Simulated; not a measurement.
**SrAg2Sn2: structure and electronic properties**

This session takes SrAg2Sn2 and sets out to find the equilibrium cell and compute bands, density of states and charges.

Program: an electronic-structure code. Level of theory: DFT r2SCAN, scalar-relativistic, plane waves, PAW. These are calculated values, not measurements.

### Step 1. The system as given

Symmetry: I4/mmm, No. 139, tetragonal system. Conventional cell: a = 4.670 Å, b = 4.670 Å, c = 11.730 Å, α = 90.00°, β = 90.00°, γ = 90.00°. Sr (site symmetry 4/mmm) has 8 Sn at 3.59 Å and 8 Ag at 3.75 Å as nearest neighbours. Ag (site symmetry -4m2) is surrounded by 4 Sn at 2.80 Å. Sn (site symmetry 4mm) is surrounded by 1 Sn at 2.79 Å and 4 Ag at 2.80 Å.

Structure file:

```
Sr Ag Sn
1.0
    -2.33500    2.33500    5.86500
     2.33500   -2.33500    5.86500
     2.33500    2.33500   -5.86500
Sr Ag Sn
1 2 2
Direct
  0.00000 0.00000 0.00000
  0.75000 0.25000 0.50000
  0.25000 0.75000 0.50000
  0.38100 0.38100 0.00000
  0.61900 0.61900 0.00000
```

Source of the structure: the Crystallography Open Database.

### Step 2. Quick check of gap, pressure and forces

input.yaml reads:

```yaml
crystal:
  lattice:
    - [-2.335, 2.335, 5.865]
    - [2.335, -2.335, 5.865]
    - [2.335, 2.335, -5.865]
  atoms:
    - { symbol: Sr, position: [0.0, 0.0, 0.0] }
    - { symbol: Ag, position: [0.75, 0.25, 0.5] }
    - { symbol: Ag, position: [0.25, 0.75, 0.5] }
    - { symbol: Sn, position: [0.381, 0.381, 0.0] }
    - { symbol: Sn, position: [0.619, 0.619, 0.0] }
basis:
  ecutwfc: 500
kpoints:
  mp_grid: { grid: [6, 6, 6] }
hamiltonian:
  xc: r2scan
scf:
  occupations: { method: gaussian, width: 0.1 }
output:
  forces: true
  stress: true
  eigenvalues: true
```

The run is started by

```bash
dft run input.yaml --threads 1 --pin off --max-ram 2560MiB --backend cpu --events-out ev --progress --plain --runs-dir out
```

Output, shortened:

```text
Warning: RAYON_NUM_THREADS=1 ignored (pool sized by the plan → 1); use --threads N
[...]
Pseudopotentials: kind: paw
Pseudopotential: Sr, paw, valence charge 10, recommended cutoff 500 eV (meta_gga), Sr.paw
Pseudopotential: Ag, paw, valence charge 19, recommended cutoff 500 eV (meta_gga), Ag.paw
Pseudopotential: Sn, paw, valence charge 14, recommended cutoff 500 eV (meta_gga), Sn.paw
Functional definition: r2SCAN
[...]
Crystal: 5 atoms, lattice volume = 127.909 Å³
Basis set: ecut = 500 eV, 3205 PW (Γ), FFT grids on a1+a3, a2+a3, a3, exchange–correlation on 144×144×200 points (64 copies of the dense FFT grid, shifted against one another)
[...]
SCF converged after 7 iterations
Free energy (F): -30842.180179 eV
[...]
E sigma→0 (E₀):  -30842.176363 eV
Entropy (-TS):   -0.007632 eV (-1.526 meV/atom)
Fermi energy:    11.157545 eV
[...]
--- Forces (eV/Å), atoms counted from 1 ---
  atom   1  Sr     0.00000000     0.00000000     0.00000000
  atom   2  Ag     0.00000000     0.00000000     0.00000000
  atom   3  Ag    -0.00000000     0.00000000     0.00000000
  atom   4  Sn    -0.00000000     0.00000000    -0.15365273
  atom   5  Sn     0.00000000     0.00000000     0.15365273
[...]
--- Stress (GPa, compression-positive) ---
        0.039087      -0.000000      -0.000000
       -0.000000       0.039087      -0.000000
        0.000000      -0.000000       0.158220
  P = ⅓ Tr σ = 0.0788 GPa (0.788 kbar)
--- Band table (eV; the first three rows and the last of 30) ---
[...]
```

It took 22 s on 1 thread of Arm Neoverse V2, shared host; peak memory 0.81 GiB.

From the probe: pressure 0.1 GPa, largest force 0.15 eV/Å, gap on this mesh none (metal). The gap decides the next run's mesh: 12×12×12 points.

[end of part 1 of 3]
